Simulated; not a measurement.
# Ga2O3: band edges up the ladder

Aim: the gap, band edges and levels at named points of Ga2O3.

Method: DFT PBEsol, scalar-relativistic, plane waves, PAW.

That is the level of the relaxation; later steps name their own.

1 further run of the same task is left out (set aside as unsound or not needed).

**What is known from experiment.**

In corundum-type α-Ga₂O₃ each Ga atom is bonded to six O atoms, in octahedra that share faces along the threefold c axis, so the optical response is uniaxial and differs for fields along and across c.

The difference is small below the gap. Room-temperature ellipsometry on a relaxed 51.8 nm film on m-plane sapphire, extrapolated to zero photon energy, gives ε∞ = 3.86 across c and 3.76 along it [2]. These are electronic constants, without the lattice contribution. The same film is uniaxial negative, with a birefringence of about 0.02 [2]. Relaxed films about 30 nm thick on c-plane sapphire have refractive indices of 1.95 to 2 at 632.8 nm, from a Cauchy model [5].

At the absorption edge both polarisations begin to absorb at about the same photon energy, although the fitted band-to-band transitions differ. A critical-point model of the 51.8 nm film puts the lowest direct transition at 5.46 ± 0.06 eV across c and 5.62 ± 0.02 eV along c, with a second transition across c at 6.041 ± 0.005 eV [2]. Earlier ellipsometry on an r-plane film, quoted in the same paper, has the opposite order, 5.62 eV across and 5.58 eV along c [2]. The treatment of excitons may explain the change of order: the earlier analysis found an exciton binding energy of 38 meV for both directions [2], whereas the newer one finds 7 meV across c and 178 meV along c, the latter at a saddle point [2]. The 7 meV is well below the uncertainty of the transition energy itself.

Tauc plots give a direct gap of about 5.4 eV for a relaxed film on m-plane sapphire [3]. For a 163 nm film on c-plane sapphire they give an excitonic edge at 5.3 eV and a band-to-band edge at 5.6 eV [1]. Photoresponse peaks of a detector made on the latter film imply an exciton binding energy of 114 meV [1], but its two Tauc edges lie 0.3 eV apart, so this binding energy is only indicative.

All these gaps are direct; calculations make the fundamental gap slightly indirect. Zero-point and thermal vibrations lower the measured transitions relative to a static lattice, and excitons lower the absorption onset further.

The conduction band is nearly isotropic: infrared ellipsometry on m-plane films, quoted from earlier work, gives electron masses of 0.297 ± 0.010 mₑ across c and 0.316 ± 0.007 mₑ along c [2].

Raman lines of the 163 nm film lie at 216 cm⁻¹ (A1g, opposed Ga motion along c) and 430 cm⁻¹ (Eg, O motion across c) [1]; both are weak, and the second may overlap a line of the sapphire substrate.

The dense corundum packing is favoured by pressure. Mn⁴⁺-doped β-Ga₂O₃ powder converts to the α form at 19 GPa or above [4]. This is a threshold on compression; the equilibrium pressure of this sluggish transformation is lower.

Sources

[1] "Optical properties of mist CVD grown $\alpha$-Ga$_2$O$_3$" (2019, arXiv:1907.13072)
[2] "Anisotropic dielectric functions, band-to-band transitions, and critical points in {\alpha}-Ga2O3" (2021, arXiv:2101.06595)
[3] "Crystal orientation dictated epitaxy of ultrawide bandgap 5.4-8.6 eV $\alpha$-(AlGa)$_2$O$_3$ on m-plane sapphire" (2020, arXiv:2007.03415)
[4] "Chemical Tuning, Pressure, and Temperature Behavior of Mn4+ Photoluminescence in Ga2O3–Al2O3 Alloys" (2022, doi:10.1021/acs.inorgchem.2c02807)
[5] "Low temperature growth and optical properties of {\alpha}-Ga2O3 deposited on sapphire by plasma enhanced atomic layer deposition" (2019, arXiv:1908.06914)

The runs below aren't set against these values.

## (1) The system as given

The structure is trigonal, space group R-3c (No. 167). The conventional cell has a = 5.000 Å, b = 5.000 Å, c = 13.449 Å, α = 90.00°, β = 90.00°, γ = 120.00°. Around Ga (site symmetry 3) lie 6 O at 1.93 to 2.08 Å. O (site symmetry 2) is surrounded by 4 Ga at 1.93 to 2.08 Å.

Coordinates:

```cif
data_structure
_symmetry_space_group_name_H-M 'R-3c:H'
_symmetry_Int_Tables_number 167
_cell_length_a 5.0003
_cell_length_b 5.0003
_cell_length_c 13.4486
_cell_angle_alpha 90.000
_cell_angle_beta 90.000
_cell_angle_gamma 120.000
_cell_volume 291.21
loop_
_atom_site_label
_atom_site_type_symbol
_atom_site_symmetry_multiplicity
_atom_site_Wyckoff_symbol
_atom_site_fract_x
_atom_site_fract_y
_atom_site_fract_z
_atom_site_occupancy
Ga1 Ga 12 c 0.66667 0.33333 0.18904 1
O1 O 18 e 0.63612 0.66667 0.41667 1
```

This cell was relaxed beforehand with the same method: volume 9.71 Å³/atom, gap on the mesh 2.70 eV.

## (2) Band edges over the whole zone

File input.yaml:

```yaml
crystal:
  lattice:
    - [2.5001693897, 1.4434734702, 4.4828774105]
    - [-2.5001693897, 1.4434734702, 4.4828774105]
    - [0.0, -2.8869469403, 4.4828774105]
  atoms:
    - { symbol: Ga, position: [0.3557027802, 0.3557027802, 0.3557027802] }
    - { symbol: Ga, position: [0.1442972198, 0.1442972198, 0.1442972198] }
    - { symbol: Ga, position: [0.6442972198, 0.6442972198, 0.6442972198] }
    - { symbol: Ga, position: [0.8557027802, 0.8557027802, 0.8557027802] }
    - { symbol: O, position: [0.5527841071, 0.9472158929, 0.25] }
    - { symbol: O, position: [0.25, 0.5527841071, 0.9472158929] }
    - { symbol: O, position: [0.9472158929, 0.25, 0.5527841071] }
    - { symbol: O, position: [0.4472158929, 0.0527841071, 0.75] }
    - { symbol: O, position: [0.75, 0.4472158929, 0.0527841071] }
    - { symbol: O, position: [0.0527841071, 0.75, 0.4472158929] }
basis:
  ecutwfc: 420
kpoints:
  mp_grid: { grid: [6, 6, 6] }
  band_path: { path: [VBM, CBM], npoints: 2 }
hamiltonian:
  xc: pbesol
scf:
  occupations: { method: gaussian, width: 0.02 }
output:
  forces: true
  stress: true
  eigenvalues: true
```

On the command line:

```sh
> dft run input.yaml --threads 4 --pin off --max-ram 10240MiB --backend cpu --events-out ev --progress --plain --runs-dir out
```

What it wrote:

```text
Warning: RAYON_NUM_THREADS=4 ignored (pool sized by the plan → 4); use --threads N
Engine: dft, x86_64-unknown-linux-gnu
Pseudopotentials: kind: paw
Pseudopotential: Ga, paw, valence charge 13, recommended cutoff 420 eV (normal), Ga.paw
Pseudopotential: O, paw, valence charge 6, recommended cutoff 420 eV (normal), O.paw
Functional definition: PBEsol
  exchange = pbesol_x
  correlation = pbesol_c
Crystal: 10 atoms, lattice volume = 97.070 Å³
Basis set: ecut = 420 eV, 1899 PW (Γ), exchange–correlation on 72×72×72 points (8 copies of the dense FFT grid, shifted against one another)
Bands: 54, of which v1, the nominal top of the filled ones, is band 44 counted from 1 (43 counted from 0)
Symmetry: 12 space group operations
Space group: R-3c (ITA 167), of the structure as read, at distance tolerance 4.6e-5 Å
k-points: 32 of 216
Non-local potential: Ga, projectors of the file, l = 0: 2, l = 1: 2, l = 2: 3, l = 3: 1
Non-local potential: O, projectors of the file, l = 0: 2, l = 1: 2, l = 2: 1
PAW form: soft (Blöchl's): semilocal exchange-correlation on the pseudo side does not see the compensation charge
PAW frozen core: Ga, regenerated for the run's functional, and the local potential with it (the file was generated under x = pbe(κ = 0.804, μ = 0.2195149727645171), c = pbe(β = 0.06672455060314922))
PAW frozen core: O, regenerated for the run's functional, and the local potential with it (the file was generated under x = pbe(κ = 0.804, μ = 0.2195149727645171), c = pbe(β = 0.06672455060314922))
PAW one-centre angular grid: Ga, 590 points (default); XC on 64 Gauss nodes
PAW one-centre angular grid: O, 110 points (default); XC on 64 Gauss nodes
Initial density: superposition of atomic densities (neutral atoms: chi_scale 0, normalization atom), corrected by the library's trained network
Initial wavefunctions: pseudopotential atomic-orbital guess
Functional: x = pbesol(κ = 0.804, μ = 0.12345679012345678), c = pbesol(β = 0.046)
SCF iter   1: F=—  HF=-18341.820818 eV  |F-HF|=—  |Δ(HF+E_count)|=         —  Δρ=1.73e-2  dr2=2.20e-1  ethr=1.77e-3  ⟨swp⟩=6.2  Hψ=6363  notcnv=0  defer=7
preconditioner: auto → Resta (q_TF=auto, 2.684 Å⁻¹)  ε∞=4.9  [insulator: Δε(μ)=2.562 eV  Ē_g=17.976 eV  σ=0.020 eV  W_gap=1.00  n_scr=26 (ndim 8)  ℏωp=35.4 eV  f_vac=0.015  D(μ)=0.00/eV (n_scr^D=0)  ε∞_Penn≈4.9]
SCF iter   2: F=—  HF=-18341.756028 eV  |F-HF|=—  |Δ(HF+E_count)|=   6.48e-2  Δρ=2.30e-3  dr2=2.69e-3  ethr=2.49e-4  ⟨swp⟩=2.0  Hψ=2647  notcnv=0  defer=137
SCF iter   3: F=—  HF=-18341.755990 eV  |F-HF|=—  |Δ(HF+E_count)|=   3.81e-5  Δρ=1.15e-3  dr2=6.90e-4  ethr=3.06e-6  ⟨swp⟩=2.0  Hψ=2394  notcnv=0  defer=137
SCF iter   4: F=—  HF=-18341.756119 eV  |F-HF|=—  |Δ(HF+E_count)|=   1.29e-4  Δρ=4.53e-4  dr2=1.23e-4  ethr=7.84e-7  ⟨swp⟩=2.6  Hψ=3070  notcnv=0  defer=137
SCF iter   5: F=—  HF=-18341.756069 eV  |F-HF|=—  |Δ(HF+E_count)|=   4.96e-5  Δρ=9.59e-5  dr2=8.68e-6  ethr=1.39e-7  ⟨swp⟩=2.9  Hψ=3487  notcnv=0  defer=137
SCF iter   6: F=—  HF=-18341.756087 eV  |F-HF|=—  |Δ(HF+E_count)|=   1.78e-5  Δρ=2.30e-5  dr2=3.29e-7  ethr=9.86e-9  ⟨swp⟩=2.0  Hψ=2999  notcnv=0  defer=137
SCF iter   7: F=-18341.756087 eV  HF=-18341.756087 eV  |F-HF|=9.11e-9  |Δ(HF+E_count)|=  7.64e-10  Δρ=3.60e-6  dr2=1.23e-8  ethr=1.14e-10  ⟨swp⟩=9.4  Hψ=7382  notcnv=0
SCF 1 converged in 7 iterations: F = -18341.756087 eV  dr2 = 1.23e-8
NSCF: frozen V_eff on 32 k-points
NSCF: frozen V_eff on 32 k-points
NSCF: frozen V_eff on 32 k-points
NSCF: frozen V_eff on 23 k-points
NSCF: frozen V_eff on 10 k-points
NSCF: frozen V_eff on 10 k-points
NSCF: frozen V_eff on 10 k-points
NSCF: frozen V_eff on 10 k-points
NSCF: frozen V_eff on 3 k-points
NSCF: frozen V_eff on 3 k-points
SCF converged after 7 iterations
Free energy (F): -18341.756087 eV
Harris-Foulkes:  -18341.756087 eV  (|F-HF|=9.11e-9)
Internal energy: -18341.756087 eV  (E = F + TS)
E sigma→0 (E₀):  -18341.756087 eV
Fermi energy:    10.342802 eV
--- Per-component energies (eV) ---
  E_band       = -5.555052
  E_kinetic    = 1518.891478
  E_local      = -8529.640515  (includes V_loc(G=0)·N_el)
  E_nonlocal   = 2029.026607
  E_hartree    = 3846.311236
  E_xc         = -705.554428
  E_vxc        = -788.042712  (∫ρ·V_xc dr)
  E_paw        = -8753.101575  (= ΣΔE_a)
  E_vpaw       = -1928.431745  (= ΣTr[D̂ρ^β])
  E_aug_tail   = 0.014500  (compensation charges beyond the density's cutoff)
  E_ewald      = -7751.367029
  E_core_change = 3.663639  (= ΣΔE_core)
  E_smearing   = -0.000000  (= −TS)
  E_closure    = -0.000000  (closes the sum)
  Σ components = -18341.756087   (vs F -18341.756087, Δ=0.00e0)
--- Forces (eV/Å), atoms counted from 1 ---
  atom   1  Ga     0.00000000    -0.00000000    -0.00001173
  atom   2  Ga     0.00000000     0.00000000     0.00001173
  atom   3  Ga    -0.00000000     0.00000000     0.00001173
  atom   4  Ga    -0.00000000    -0.00000000    -0.00001173
  atom   5  O      0.00007717     0.00000000    -0.00000000
  atom   6  O     -0.00003858     0.00006683    -0.00000000
  atom   7  O     -0.00003858    -0.00006683     0.00000000
  atom   8  O     -0.00007717    -0.00000000    -0.00000000
  atom   9  O      0.00003858    -0.00006683     0.00000000
  atom  10  O      0.00003858     0.00006683    -0.00000000
  max |Σ_I F_I| component: 9.26e-18 eV/Å
--- Stress (GPa, compression-positive) ---
        0.003754       0.000000      -0.000000
        0.000000       0.003754      -0.000000
       -0.000000      -0.000000       0.003299
  P = ⅓ Tr σ = 0.0036 GPa (0.036 kbar)
--- Band table (eV; the first three rows and the last of 32) ---
  k-point 0: bands = ["-9.9276", "-7.9078", "-7.9078", "-7.8734", "-7.8539", "-7.8539", "-3.6928", "-3.6928", "-3.6008", "-3.6008", "-3.5293", "-3.5004", "-3.4536", "-3.4536", "-3.4158", "-3.4158", "-3.3612", "-3.3612", "-3.2860", "-3.2844", "-3.2844", "-3.2792", "-3.0388", "-3.0388", "-2.4243", "-2.4243", "1.7394", "2.4062", "3.6812", "3.6812", "4.7004", "5.0186", "5.3599", "5.3599", "5.6620", "7.9754", "7.9754", "8.4528", "8.4528", "8.6551", "8.6732", "8.6732", "8.7375", "8.7375", "11.6910", "15.5748", "15.6579", "17.7577", "19.0137", "19.0137", "19.1975", "19.7657", "19.9717", "19.9717"]
  k-point 1: bands = ["-9.8011", "-8.0380", "-7.9198", "-7.9137", "-7.8658", "-7.8406", "-3.6781", "-3.6752", "-3.5985", "-3.5929", "-3.5296", "-3.5012", "-3.4466", "-3.4447", "-3.4285", "-3.4222", "-3.3727", "-3.3656", "-3.2995", "-3.2850", "-3.2823", "-3.2243", "-3.0738", "-3.0351", "-2.5417", "-2.4629", "1.9029", "2.3719", "3.2979", "4.1883", "4.3681", "5.1732", "5.6265", "5.9924", "6.2697", "7.2102", "7.8545", "7.9598", "8.2205", "8.4296", "8.4597", "8.5423", "8.8047", "8.9173", "12.5475", "15.4752", "16.0257", "17.3944", "18.1440", "18.7381", "19.7231", "19.7749", "20.4630", "20.5890"]
  k-point 2: bands = ["-9.4465", "-8.4217", "-7.9527", "-7.9397", "-7.8761", "-7.8558", "-3.6520", "-3.6299", "-3.5815", "-3.5754", "-3.5280", "-3.5093", "-3.4649", "-3.4600", "-3.4253", "-3.4224", "-3.3826", "-3.3682", "-3.3247", "-3.2880", "-3.2793", "-3.1774", "-3.0597", "-3.0099", "-2.7544", "-2.5967", "2.2089", "2.7096", "2.7772", "4.2641", "4.9481", "5.6481", "5.7463", "6.4309", "6.8174", "6.9667", "7.2879", "7.3402", "7.9889", "8.0301", "8.2595", "8.3407", "8.7972", "8.9349", "14.0313", "15.3496", "16.0087", "16.6180", "18.0598", "18.3606", "19.6193", "20.1969", "20.4439", "20.8338"]
  k-point 31: bands = ["-9.0323", "-9.0323", "-7.8837", "-7.8837", "-7.8837", "-7.8837", "-3.6071", "-3.6071", "-3.6071", "-3.6071", "-3.5915", "-3.5915", "-3.4662", "-3.4662", "-3.4662", "-3.4662", "-3.2983", "-3.2983", "-3.2983", "-3.2983", "-3.2204", "-3.2204", "-2.8257", "-2.8257", "-2.8257", "-2.8257", "2.7294", "2.7294", "4.5579", "4.5579", "5.0430", "5.0430", "5.0430", "5.0430", "6.4792", "6.4792", "7.4962", "7.4962", "7.4962", "7.4962", "8.6897", "8.6897", "8.6897", "8.6897", "14.7528", "14.7528", "16.7425", "16.7425", "18.2922", "18.2922", "20.3886", "20.3886", "20.3886", "20.3886"]
```

Run time: 4.1 s. Hardware: 4 threads of Intel Xeon 6975P-C (Granite Rapids), shared host; peak memory 0.52 GiB.

## (3) The run at PBEsol on the hybrid's mesh

input.yaml: that of step 2 with these lines changed.

```diff
@@ -20,3 +20,14 @@
   mp_grid: { grid: [6, 6, 6] }
-  band_path: { path: [VBM, CBM], npoints: 2 }
+  band_path:
+    path:
+      - [0.0, 0.0, 0.0]
+      - [0.5, 0.5, 0.5]
+      - [0.7642119171, 0.2357880829, 0.5]
+      - [0.5, -0.2357880829, 0.2357880829]
+      - [0.5, 0.0, 0.0]
+      - [0.3678940415, -0.3678940415, 0.0]
+      - [0.6321059585, 0.0, 0.3678940415]
+      - [0.5, 0.0, 0.5]
+      - [0.0, 0.166667, -0.166667]
+    npoints: 1
 hamiltonian:
@@ -25,2 +36,3 @@
   occupations: { method: gaussian, width: 0.02 }
+  n_extra_bands: 8
 output:
```

On the command line:

```sh
> dft run input.yaml --threads 4 --pin off --max-ram 10240MiB --backend cpu --events-out ev --progress --plain --runs-dir out
```

What it wrote:

```text
Warning: RAYON_NUM_THREADS=4 ignored (pool sized by the plan → 4); use --threads N
scf.n_extra_bands = 8 over 44 filled bands (N_el = 88.0): the run solves 52 bands
[... 7 set-up lines as earlier in the session ...]
Crystal: 10 atoms, lattice volume = 97.070 Å³
Basis set: ecut = 420 eV, 1899 PW (Γ), exchange–correlation on 72×72×72 points (8 copies of the dense FFT grid, shifted against one another)
Bands: 52, of which v1, the nominal top of the filled ones, is band 44 counted from 1 (43 counted from 0)
[... 2 set-up lines as earlier in the session ...]
k-points: 32 of 216
[... 10 set-up lines as earlier in the session ...]
SCF iter   1: F=—  HF=-18341.820953 eV  |F-HF|=—  |Δ(HF+E_count)|=         —  Δρ=1.73e-2  dr2=2.18e-1  ethr=1.77e-3  ⟨swp⟩=6.6  Hψ=6011  notcnv=0  defer=2
preconditioner: auto → Resta (q_TF=auto, 2.684 Å⁻¹)  ε∞=5.2  [insulator: Δε(μ)=2.562 eV  Ē_g=17.301 eV  σ=0.020 eV  W_gap=1.00  n_scr=26 (ndim 8)  ℏωp=35.4 eV  f_vac=0.015  D(μ)=0.00/eV (n_scr^D=0)  ε∞_Penn≈5.2]
SCF iter   2: F=—  HF=-18341.756075 eV  |F-HF|=—  |Δ(HF+E_count)|=   6.49e-2  Δρ=2.33e-3  dr2=2.92e-3  ethr=2.48e-4  ⟨swp⟩=2.1  Hψ=2621  notcnv=0  defer=83
SCF iter   3: F=—  HF=-18341.755998 eV  |F-HF|=—  |Δ(HF+E_count)|=   7.75e-5  Δρ=1.15e-3  dr2=7.12e-4  ethr=3.32e-6  ⟨swp⟩=2.0  Hψ=2303  notcnv=0  defer=83
SCF iter   4: F=—  HF=-18341.756130 eV  |F-HF|=—  |Δ(HF+E_count)|=   1.32e-4  Δρ=4.57e-4  dr2=1.25e-4  ethr=8.09e-7  ⟨swp⟩=2.7  Hψ=3189  notcnv=0  defer=83
SCF iter   5: F=—  HF=-18341.756075 eV  |F-HF|=—  |Δ(HF+E_count)|=   5.50e-5  Δρ=1.00e-4  dr2=9.61e-6  ethr=1.42e-7  ⟨swp⟩=2.8  Hψ=3370  notcnv=0  defer=83
SCF iter   6: F=—  HF=-18341.756087 eV  |F-HF|=—  |Δ(HF+E_count)|=   1.24e-5  Δρ=2.13e-5  dr2=2.60e-7  ethr=1.09e-8  ⟨swp⟩=2.0  Hψ=2989  notcnv=0  defer=83
SCF iter   7: F=-18341.756087 eV  HF=-18341.756087 eV  |F-HF|=9.19e-9  |Δ(HF+E_count)|=   3.68e-8  Δρ=4.03e-6  dr2=1.50e-8  ethr=1.14e-10  ⟨swp⟩=9.8  Hψ=6879  notcnv=0
SCF 1 converged in 7 iterations: F = -18341.756087 eV  dr2 = 1.50e-8
NSCF: frozen V_eff on 9 k-points
SCF converged after 7 iterations
Free energy (F): -18341.756087 eV
Harris-Foulkes:  -18341.756087 eV  (|F-HF|=9.19e-9)
Internal energy: -18341.756087 eV  (E = F + TS)
E sigma→0 (E₀):  -18341.756087 eV
Fermi energy:    10.342794 eV
--- Per-component energies (eV) ---
  E_band       = -5.554963
  E_kinetic    = 1518.892056
  E_local      = -8529.641513  (includes V_loc(G=0)·N_el)
  E_nonlocal   = 2029.027022
  E_hartree    = 3846.311646
  E_xc         = -705.554443
  E_vxc        = -788.042738  (∫ρ·V_xc dr)
  E_paw        = -8753.101966  (= ΣΔE_a)
  E_vpaw       = -1928.432128  (= ΣTr[D̂ρ^β])
  E_aug_tail   = 0.014500  (compensation charges beyond the density's cutoff)
  E_ewald      = -7751.367029
  E_core_change = 3.663639  (= ΣΔE_core)
  E_smearing   = -0.000000  (= −TS)
  E_closure    = 0.000000  (closes the sum)
  Σ components = -18341.756087   (vs F -18341.756087, Δ=0.00e0)
--- Forces (eV/Å), atoms counted from 1 ---
  atom   1  Ga     0.00000000    -0.00000000    -0.00000838
  atom   2  Ga     0.00000000     0.00000000     0.00000838
  atom   3  Ga    -0.00000000     0.00000000     0.00000838
  atom   4  Ga    -0.00000000    -0.00000000    -0.00000838
  atom   5  O      0.00008061     0.00000000     0.00000000
  atom   6  O     -0.00004030     0.00006981    -0.00000000
  atom   7  O     -0.00004030    -0.00006981     0.00000000
  atom   8  O     -0.00008061    -0.00000000     0.00000000
  atom   9  O      0.00004030    -0.00006981     0.00000000
  atom  10  O      0.00004030     0.00006981    -0.00000000
  max |Σ_I F_I| component: 3.47e-18 eV/Å
--- Stress (GPa, compression-positive) ---
        0.003638       0.000000      -0.000000
        0.000000       0.003638      -0.000000
       -0.000000      -0.000000       0.003214
  P = ⅓ Tr σ = 0.0035 GPa (0.035 kbar)
--- Band table (eV; the first three rows and the last of 32) ---
  k-point 0: bands = ["-9.9276", "-7.9078", "-7.9078", "-7.8734", "-7.8539", "-7.8539", "-3.6928", "-3.6928", "-3.6008", "-3.6008", "-3.5293", "-3.5004", "-3.4535", "-3.4535", "-3.4158", "-3.4158", "-3.3612", "-3.3612", "-3.2860", "-3.2844", "-3.2844", "-3.2792", "-3.0388", "-3.0388", "-2.4243", "-2.4243", "1.7394", "2.4062", "3.6812", "3.6812", "4.7004", "5.0186", "5.3599", "5.3599", "5.6620", "7.9754", "7.9754", "8.4528", "8.4528", "8.6551", "8.6732", "8.6732", "8.7374", "8.7374", "11.6910", "15.5748", "15.6579", "17.7577", "19.0137", "19.0137", "19.1975", "19.7657"]
  k-point 1: bands = ["-9.8011", "-8.0380", "-7.9199", "-7.9137", "-7.8658", "-7.8406", "-3.6781", "-3.6751", "-3.5985", "-3.5929", "-3.5296", "-3.5011", "-3.4466", "-3.4447", "-3.4284", "-3.4222", "-3.3727", "-3.3656", "-3.2995", "-3.2850", "-3.2823", "-3.2243", "-3.0738", "-3.0351", "-2.5417", "-2.4629", "1.9029", "2.3719", "3.2979", "4.1883", "4.3681", "5.1732", "5.6265", "5.9924", "6.2697", "7.2102", "7.8545", "7.9598", "8.2205", "8.4296", "8.4597", "8.5423", "8.8046", "8.9173", "12.5475", "15.4752", "16.0257", "17.3944", "18.1440", "18.7381", "19.7231", "19.7749"]
  k-point 2: bands = ["-9.4465", "-8.4217", "-7.9527", "-7.9397", "-7.8761", "-7.8558", "-3.6520", "-3.6299", "-3.5814", "-3.5753", "-3.5280", "-3.5093", "-3.4649", "-3.4600", "-3.4253", "-3.4224", "-3.3826", "-3.3682", "-3.3247", "-3.2880", "-3.2792", "-3.1774", "-3.0597", "-3.0099", "-2.7544", "-2.5967", "2.2089", "2.7096", "2.7772", "4.2641", "4.9481", "5.6481", "5.7463", "6.4309", "6.8174", "6.9667", "7.2879", "7.3402", "7.9889", "8.0301", "8.2595", "8.3407", "8.7972", "8.9349", "14.0313", "15.3496", "16.0087", "16.6180", "18.0598", "18.3606", "19.6193", "20.1969"]
  k-point 31: bands = ["-9.0323", "-9.0323", "-7.8837", "-7.8837", "-7.8837", "-7.8837", "-3.6071", "-3.6071", "-3.6071", "-3.6071", "-3.5915", "-3.5915", "-3.4662", "-3.4662", "-3.4662", "-3.4662", "-3.2982", "-3.2982", "-3.2982", "-3.2982", "-3.2204", "-3.2204", "-2.8257", "-2.8257", "-2.8257", "-2.8257", "2.7294", "2.7294", "4.5579", "4.5579", "5.0430", "5.0430", "5.0430", "5.0430", "6.4792", "6.4792", "7.4962", "7.4962", "7.4962", "7.4962", "8.6897", "8.6897", "8.6897", "8.6897", "14.7528", "14.7528", "16.7425", "16.7425", "18.2922", "18.2922", "20.3886", "20.3886"]
```

Run time: 1.8 s. Hardware: 4 threads of Intel Xeon 6975P-C (Granite Rapids), shared host; peak memory 0.51 GiB.

Levels at named points, in eV from the top of the last band filled by count:

```csv
point,band 42,band 43,band 44,band 45,band 46,band 47
Γ,-0.32,-0.26,-0.26,2.70,6.58,6.66
T,-0.30,-0.30,-0.30,5.76,5.76,7.75
H_2,-0.58,-0.34,-0.34,6.60,6.60,7.14
H_0,-0.58,-0.34,-0.34,6.60,6.60,7.14
L,-0.99,-0.15,-0.15,6.31,6.31,6.62
S_0,-0.51,-0.49,-0.18,6.39,6.50,7.07
S_2,-0.51,-0.49,-0.18,6.39,6.50,7.07
F,-0.70,-0.25,-0.15,6.45,6.66,7.46
top*,-0.26,-0.23,0.00,4.51,6.29,7.29
```

* Points where the relaxation's level has its edges, typed into the path; another level's edges can lie beside them.

(Continued in part 2 of 2.)
